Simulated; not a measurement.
# BH3Br (doublet): wave-function methods side by side at distance B1–H4 along a hydrogen transfer = 1.426 Å, cc-pVDZ

Aim: climb from Hartree-Fock through coupled cluster and multireference methods for BH3Br (doublet) at one geometry and basis, and see what each rung misses.

The runs use an electronic-structure code, Gaussian basis; cc-pVDZ, core rule «outside noble gas», up to 15 orbitals frozen.

The runs, in order: UHF; CCSD(T) on ROHF; CCSD(T) on UHF; BCCD(T) on ROHF; CISD; CCSDT(Q) on ROHF; CCSDT(Q) on UHF; CASSCF and MRCISD+Q, 3 electrons in 3 orbitals; CASSCF and NEVPT2, 3 electrons in 3 orbitals; CASSCF and NEVPT2, 13 electrons in 11 orbitals.

8 further runs of the same task are left out: 1 for a known fault of the program, 5 that didn't finish, 2 set aside as unsound or not needed.

## (1) The geometry

The geometry derives from fragments relaxed apart (PBE0/def2-TZVP) and kept rigid, so it is no stationary point. A hydrogen atom is moved between rigid fragments. No spin-orbit coupling is included. The filled d shell of Br may be among the frozen orbitals whatever the setting's name suggests; the logs give the count.

5 atoms, charge 0, spin multiplicity 2.

Atoms are counted from 1 here; the program's logs count them from 0.

Bond lengths: B1–H2 1.193 Å, B1–H3 1.193 Å, B1–H4 1.426 Å. Angles: H2–B1–H3 120.0°, H2–B1–H4 120.0°, H3–B1–H4 120.0°.

In the tables R marks a restricted open-shell determinant and U an unrestricted one; 'valence' is the active space of 13 electrons in 11 orbitals; 'pair' is the active space of 3 electrons in 3 orbitals; energies count from the table's Hartree-Fock row.

## (2) UHF

The input, in.yaml:

```yaml
crystal:
  periodic: [false, false, false]
  atoms:
    - {symbol: B, position_ang: [-3.017478, 0.000000, 0.000000]}
    - {symbol: H, position_ang: [-3.614211, 1.033571, 0.000000]}
    - {symbol: H, position_ang: [-3.614211, -1.033571, 0.000000]}
    - {symbol: H, position_ang: [-1.591478, 0.000000, 0.000000]}
    - {symbol: Br, position_ang: [0.519522, 0.000000, 0.000000]}
basis:
  gaussian: {orbitals: cc-pVDZ}
magnetization: {spin_polarized: true, initial_magnetization: 1}
hamiltonian: {xc: hf}
output: {orbitals: {seedname: orbitals}}
```

The run is started by

```
$ dft run in.yaml --threads 1 --pin off --events-out ev --progress --plain --max-ram 2393MiB
```

Standard output:

```text
Functional definition: HF
  name "HF"
  cite "Fock, Z. Phys. 61, 126 (1930) doi:10.1007/BF01340294"
  parent pbe
  exchange = exact_x
  correlation = 0
574 factors; integrals over basis functions are off by at most 1.5e-3 eV
mean field evaluation 1: about -70713.2074 eV, gradient 1.1e1 eV
mean field evaluation 2: about -70713.2224 eV, gradient 1.1e1 eV
mean field evaluation 4: about -70714.9929 eV, gradient 2.3e0 eV
mean field evaluation 8: about -70715.1796 eV, gradient 1.7e-1 eV
mean field evaluation 16: about -70703.3331 eV, gradient 1.7e1 eV
mean field evaluation 32: about -70714.6378 eV, gradient 6.5e-1 eV
mean field evaluation 64: about -70706.2045 eV, gradient 6.8e0 eV
mean field evaluation 96: about -70714.6448 eV, gradient 9.3e-6 eV
mean field -70715.18062122 eV, -2598.7349553588 hartree, gradient 2.0e-5 eV, S^2 0.767203; 3 other end points of the search recorded, 0 dependent functions left out
reference -70715.18062122 eV, -2598.7349553588 hartree; 22, 21 occupied and 34, 35 virtual orbitals, 574 factors
Total energy: -70715.18062122 eV, -2598.7349553588 hartree
```

It took 1.4 s on 1 thread of Intel Xeon 6975P-C, shared host.

From the report: ⟨S²⟩ of the determinant 0.767 (pure doublet: 0.75).

## (3) CCSD(T) on ROHF

in.yaml, as its differences from that of step 2:

```diff
@@ -10,4 +10,3 @@
   gaussian: {orbitals: cc-pVDZ}
-magnetization: {spin_polarized: true, initial_magnetization: 1}
-hamiltonian: {xc: hf}
-output: {orbitals: {seedname: orbitals}}
+magnetization: {spin_polarized: false, initial_magnetization: 1}
+correlation: {method: ccsd_t, electrons: outside_noble_gas}
```

The command is unchanged.

Standard output, cut to the lines that bear on the results:

```text
Functional definition: HF
  name "HF"
  cite "Fock, Z. Phys. 61, 126 (1930) doi:10.1007/BF01340294"
  parent pbe
[...]
574 factors; integrals over basis functions are off by at most 1.5e-3 eV
[...]
mean field -70715.04959802 eV, -2598.7301403449 hartree, gradient 2.3e-6 eV, S^2 0.750000; 12 other end points of the search recorded, 0 dependent functions left out
[...]
determinant -70715.04959802 eV, -2598.7301403449 hartree, with singles and doubles -70721.44862134 eV, -2598.9653001148 hartree
determinant -70714.54924235 eV, -2598.7117526134 hartree, with singles and doubles -70720.89317663 eV, -2598.9448878982 hartree
determinant -70714.53880259 eV, -2598.7113689591 hartree, with singles and doubles -70720.88353901 eV, -2598.9445337221 hartree
15 core orbitals not correlated: weight in the atoms' cores, before any rotation towards them, 1.000 or more for the frozen orbitals, at most 0.000 for the correlated occupied ones
reference -70715.04959802 eV, -2598.7301403449 hartree; 7, 6 occupied and 34, 35 virtual orbitals, 574 factors
second order -5.29900669 eV of doubles, -0.07340320 eV of singles
cycle   1  -6.39899080 eV  change    3.3e-5 eV  update   5.1e-4
[...]
cycle   7  -6.39909598 eV  change   -4.0e-6 eV  update   2.6e-6
perturbative correction -0.09284831 eV, -0.0034121125 hartree
Total energy: -70721.54154231 eV, -2598.9687148974 hartree
```

Wall time 4.6 s (1 thread of Intel Xeon 6975P-C, shared host).

From the report: correlation -6.4919 eV; T1 0.017; largest double amplitude 0.05.

## (4) CCSD(T) on UHF

in.yaml, as its differences from that of step 3:

```diff
@@ -10,3 +10,3 @@
   gaussian: {orbitals: cc-pVDZ}
-magnetization: {spin_polarized: false, initial_magnetization: 1}
+magnetization: {spin_polarized: true, initial_magnetization: 1}
 correlation: {method: ccsd_t, electrons: outside_noble_gas}
```

The command is unchanged.

Standard output, cut to the lines that bear on the results:

```text
Functional definition: HF
  name "HF"
  cite "Fock, Z. Phys. 61, 126 (1930) doi:10.1007/BF01340294"
  parent pbe
[...]
574 factors; integrals over basis functions are off by at most 1.5e-3 eV
[...]
mean field -70715.18062122 eV, -2598.7349553588 hartree, gradient 3.5e-6 eV, S^2 0.767203; 18 other end points of the search recorded, 0 dependent functions left out
determinant -70715.18062122 eV, -2598.7349553588 hartree, with singles and doubles -70721.45271248 eV, -2598.9654504612 hartree
determinant -70714.64484052 eV, -2598.7152657812 hartree, with singles and doubles -70720.89736416 eV, -2598.9450417870 hartree
determinant -70714.63437931 eV, -2598.7148813388 hartree, with singles and doubles -70720.88772067 eV, -2598.9446873951 hartree
determinant -70710.61430449 eV, -2598.5671463143 hartree, with singles and doubles -70716.57326621 eV, -2598.7861341184 hartree
determinant -70710.60660457 eV, -2598.5668633475 hartree, with singles and doubles -70716.56570175 eV, -2598.7858561293 hartree
15 core orbitals not correlated: weight in the atoms' cores, before any rotation towards them, 1.000 or more for the frozen orbitals, at most 0.000 for the correlated occupied ones
reference -70715.18062122 eV, -2598.7349553588 hartree; 7, 6 occupied and 34, 35 virtual orbitals, 574 factors
second order -5.22867827 eV of doubles, -0.00000000 eV of singles
cycle   1  -6.27204494 eV  change    4.6e-5 eV  update   5.6e-4
[...]
cycle   7  -6.27216756 eV  change   -4.1e-6 eV  update   2.0e-6
perturbative correction -0.09033783 eV, -0.0033198539 hartree
Total energy: -70721.54312660 eV, -2598.9687731190 hartree
```

Run time: 6.5 s. Hardware: 1 thread of Intel Xeon 6975P-C, shared host.

From the report: ⟨S²⟩ of the determinant 0.767 (pure doublet: 0.75); correlation -6.3625 eV; T1 0.010; largest double amplitude 0.05.

## (5) BCCD(T) on ROHF

in.yaml, as its differences from that of step 4:

```diff
@@ -10,3 +10,3 @@
   gaussian: {orbitals: cc-pVDZ}
-magnetization: {spin_polarized: true, initial_magnetization: 1}
-correlation: {method: ccsd_t, electrons: outside_noble_gas}
+magnetization: {spin_polarized: false, initial_magnetization: 1}
+correlation: {method: bccd_t, electrons: outside_noble_gas}
```

Same command.

Standard output, cut to the lines that bear on the results:

```text
Functional definition: HF
  name "HF"
  cite "Fock, Z. Phys. 61, 126 (1930) doi:10.1007/BF01340294"
  parent pbe
[...]
574 factors; integrals over basis functions are off by at most 1.5e-3 eV
[...]
mean field -70715.04959802 eV, -2598.7301403449 hartree, gradient 2.3e-6 eV, S^2 0.750000; 12 other end points of the search recorded, 0 dependent functions left out
[...]
determinant -70715.04959802 eV, -2598.7301403449 hartree, with singles and doubles -70721.44862134 eV, -2598.9653001148 hartree
determinant -70714.54924235 eV, -2598.7117526134 hartree, with singles and doubles -70720.89317663 eV, -2598.9448878982 hartree
determinant -70714.53880259 eV, -2598.7113689591 hartree, with singles and doubles -70720.88353901 eV, -2598.9445337221 hartree
15 core orbitals not correlated: weight in the atoms' cores, before any rotation towards them, 1.000 or more for the frozen orbitals, at most 0.000 for the correlated occupied ones
reference -70715.04959802 eV, -2598.7301403449 hartree; 7, 6 occupied and 34, 35 virtual orbitals, 574 factors
second order -5.29900669 eV of doubles, -0.07340320 eV of singles
cycle   1  -6.39973471 eV  change   -7.1e-4 eV  update   3.7e-3
[...]
cycle   8  -6.39738429 eV  change   -5.4e-6 eV  update   9.7e-6
perturbative correction -0.09437715 eV, -0.0034682965 hartree
Total energy: -70721.54135946 eV, -2598.9687081776 hartree
```

It took 5.5 s on 1 thread of Intel Xeon 6975P-C, shared host.

From the report: correlation -6.4918 eV; largest double amplitude 0.05.

## (6) CISD

in.yaml, as its differences from that of step 5:

```diff
@@ -11,2 +11,2 @@
 magnetization: {spin_polarized: false, initial_magnetization: 1}
-correlation: {method: bccd_t, electrons: outside_noble_gas}
+correlation: {active_space: {ras: {orbitals: [6, 1, 34], electrons: 13, max_holes: 2, max_particles: 2}, fixed_orbitals: true}}
```

The command is unchanged.

Standard output:

```text
Functional definition: HF
  name "HF"
  cite "Fock, Z. Phys. 61, 126 (1930) doi:10.1007/BF01340294"
  parent pbe
  exchange = exact_x
  correlation = 0
574 factors; integrals over basis functions are off by at most 1.5e-3 eV
mean field evaluation 1: about -70713.0376 eV, gradient 1.3e1 eV
mean field evaluation 2: about -70713.0523 eV, gradient 1.4e1 eV
mean field evaluation 4: about -70714.8704 eV, gradient 2.8e0 eV
mean field evaluation 8: about -70715.0484 eV, gradient 3.4e-1 eV
mean field evaluation 16: about -70714.4764 eV, gradient 3.6e0 eV
mean field evaluation 32: about -70714.5911 eV, gradient 4.0e-1 eV
mean field evaluation 64: about -70715.0052 eV, gradient 8.7e-1 eV
mean field evaluation 96: about -70714.4634 eV, gradient 9.2e0 eV
mean field -70715.04959802 eV, -2598.7301403449 hartree, gradient 2.3e-6 eV, S^2 0.750000; 12 other end points of the search recorded, 0 dependent functions left out
reference -70715.04959802 eV, -2598.7301403449 hartree; 22, 21 occupied and 34, 35 virtual orbitals, 574 factors
state -70720.94596077 eV, -2598.9468276794 hartree
Total energy: -70720.94596077 eV, -2598.9468276794 hartree
```

Run time: 3.5 s. Hardware: 1 thread of Intel Xeon 6975P-C, shared host.

From the report: 29,323 determinants.

## (7) CCSDT(Q) on ROHF

in.yaml, as its differences from that of step 6:

```diff
@@ -11,2 +11,2 @@
 magnetization: {spin_polarized: false, initial_magnetization: 1}
-correlation: {active_space: {ras: {orbitals: [6, 1, 34], electrons: 13, max_holes: 2, max_particles: 2}, fixed_orbitals: true}}
+correlation: {method: ccsdt_q, electrons: outside_noble_gas}
```

The command is unchanged.

Standard output, cut to the lines that bear on the results:

```text
Functional definition: HF
  name "HF"
  cite "Fock, Z. Phys. 61, 126 (1930) doi:10.1007/BF01340294"
  parent pbe
[...]
1043 factors; integrals over basis functions are off by at most 2.0e-7 eV
[...]
mean field -70715.04962703 eV, -2598.7301414111 hartree, gradient 1.6e-6 eV, S^2 0.750000; 12 other end points of the search recorded, 0 dependent functions left out
[...]
determinant -70715.04962703 eV, -2598.7301414111 hartree, with singles and doubles -70721.44863471 eV, -2598.9653006061 hartree
determinant -70714.54926612 eV, -2598.7117534870 hartree, with singles and doubles -70720.89318581 eV, -2598.9448882354 hartree
determinant -70714.53882560 eV, -2598.7113698047 hartree, with singles and doubles -70720.88354739 eV, -2598.9445340299 hartree
15 core orbitals not correlated: weight in the atoms' cores, before any rotation towards them, 1.000 or more for the frozen orbitals, at most 0.000 for the correlated occupied ones
reference -70715.04962703 eV, -2598.7301414111 hartree; 7, 6 occupied and 34, 35 virtual orbitals, 1043 factors
second order -5.29901942 eV of doubles, -0.07340319 eV of singles
cycle   1  -6.14757617 eV  change   -7.7e-1 eV  update   6.4e-2
[...]
cycle  17  -6.51049188 eV  change    6.1e-7 eV  update   1.1e-6
perturbative correction -0.00638573 eV, -0.0002346711 hartree
Total energy: -70721.56650463 eV, -2598.9696322458 hartree
```

Wall time 32 s (1 thread of Intel Xeon 6975P-C, shared host); peak memory 0.72 GiB.

From the report: correlation -6.5169 eV; T1 0.017; largest double amplitude 0.05.

(Continued in part 2 of 2.)
